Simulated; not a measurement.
Program: an electronic-structure code.

Input:

```yaml
crystal:
  lattice:
    - [5.6872, 0.0, 0.0]
    - [-2.8436, 4.92526, 0.0]
    - [0.0, 0.0, 19.982375]
  atoms:
    - { symbol: W, position: [0.0, 0.0, 0.0500441] }
    - { symbol: C, position: [0.3333333, 0.1666667, 0.1199294] }
    - { symbol: W, position: [-3.001e-05, 9.995e-05, 0.19327622] }
    - { symbol: C, position: [0.33316555, 0.16630264, 0.26253637] }
    - { symbol: W, position: [-0.00036848, 0.00049198, 0.34054215] }
    - { symbol: C, position: [0.33550591, 0.17096385, 0.39874335] }
    - { symbol: W, position: [0.0, 0.5, 0.0500441] }
    - { symbol: C, position: [0.3333333, 0.6666667, 0.1199294] }
    - { symbol: W, position: [-4.881e-05, 0.49984433, 0.19327068] }
    - { symbol: C, position: [0.33310329, 0.66700192, 0.2625155] }
    - { symbol: W, position: [-0.00032915, 0.49923397, 0.34046762] }
    - { symbol: C, position: [0.33530761, 0.66406218, 0.39873304] }
    - { symbol: W, position: [0.5, 0.0, 0.0500441] }
    - { symbol: C, position: [0.8333333, 0.1666667, 0.1199294] }
    - { symbol: W, position: [0.50003024, 2.15e-05, 0.19327459] }
    - { symbol: C, position: [0.83319149, 0.16655379, 0.26279627] }
    - { symbol: W, position: [0.50091585, 0.00046748, 0.34057719] }
    - { symbol: C, position: [0.83357003, 0.16676552, 0.39762241] }
    - { symbol: W, position: [0.5, 0.5, 0.0500441] }
    - { symbol: C, position: [0.8333333, 0.6666667, 0.1199294] }
    - { symbol: W, position: [0.50009263, 0.50006437, 0.1926351] }
    - { symbol: C, position: [0.83415641, 0.66711618, 0.26250212] }
    - { symbol: W, position: [0.50009927, 0.50000793, 0.3360316] }
    - { symbol: C, position: [0.82899861, 0.66416135, 0.39872094] }
    - { symbol: In, position: [0.50074885, 0.50121163, 0.4898709] }
basis:
  ecutwfc: 420.0
kpoints:
  mp_grid: { grid: [3, 3, 1] }
hamiltonian:
  xc: pbe
  pseudopotentials: { kind: paw, paw: { folder: soft_1 } }
scf:
  occupations: { method: gaussian, width: 0.1 }
  lower_state_search: "off"
  max_iter: 5
neb:
  images: 5
  f_tol: 0.03
  initial_path: idpp
  max_iterations: 8
  constraints: [{ sites: [0, 1, 6, 7, 12, 13, 18, 19] }]
  final_atoms:
    - { symbol: W, position: [0.0, 0.0, 0.0500441] }
    - { symbol: C, position: [0.3333333, 0.1666667, 0.1199294] }
    - { symbol: W, position: [9.261e-05, 6.434e-05, 0.1926351] }
    - { symbol: C, position: [0.33415639, 0.16711615, 0.26250212] }
    - { symbol: W, position: [9.925e-05, 7.9e-06, 0.3360316] }
    - { symbol: C, position: [0.32899859, 0.16416132, 0.39872094] }
    - { symbol: W, position: [0.0, 0.5, 0.0500441] }
    - { symbol: C, position: [0.3333333, 0.6666667, 0.1199294] }
    - { symbol: W, position: [3.022e-05, 0.50002147, 0.19327459] }
    - { symbol: C, position: [0.33319147, 0.66655376, 0.26279627] }
    - { symbol: W, position: [0.00091583, 0.50046745, 0.34057719] }
    - { symbol: C, position: [0.33357001, 0.66676549, 0.39762241] }
    - { symbol: W, position: [0.5, 0.0, 0.0500441] }
    - { symbol: C, position: [0.8333333, 0.1666667, 0.1199294] }
    - { symbol: W, position: [0.49995117, -0.0001557, 0.19327068] }
    - { symbol: C, position: [0.83310327, 0.16700189, 0.2625155] }
    - { symbol: W, position: [0.49967083, -0.00076606, 0.34046762] }
    - { symbol: C, position: [0.83530759, 0.16406215, 0.39873304] }
    - { symbol: W, position: [0.5, 0.5, 0.0500441] }
    - { symbol: C, position: [0.8333333, 0.6666667, 0.1199294] }
    - { symbol: W, position: [0.49996997, 0.50009992, 0.19327622] }
    - { symbol: C, position: [0.83316553, 0.66630261, 0.26253637] }
    - { symbol: W, position: [0.4996315, 0.50049195, 0.34054215] }
    - { symbol: C, position: [0.83550589, 0.67096382, 0.39874335] }
    - { symbol: In, position: [1.00074883, 1.0012116, 0.4898709] }
  order_check: true
```

Launched with:

```bash
$ dft run input.yaml --threads 4 --pin off --max-ram 10240MiB --backend cpu --events-out ev --progress --plain --runs-dir out
```

What does the program answer?

The run did not converge.

```
[...]
Error: did not converge after 5 iterations: dr2 = 2.95e-1 (threshold 1.00e-7), under the density mixer `msr1`, which `scf.mixing.algorithm: auto` chose by the deck's other keys (type `scf.mixing.algorithm: msr1` to keep it); raise `scf.max_iter`, which need not help a stalled SCF, or adjust the mixing (`scf.mixing`) or, under a smearing, its width (`scf.occupations.width`, in either direction: another width is another result); this run sums exchange and correlation on more points than the dense …
```

Timing: the PBE path search behind this (25 atoms in its input) lasted 13 s of wall time on 4 threads of Arm Neoverse V1, with a peak memory of 1.7 GiB. The host was shared, so the time is rough. The program was a development build.
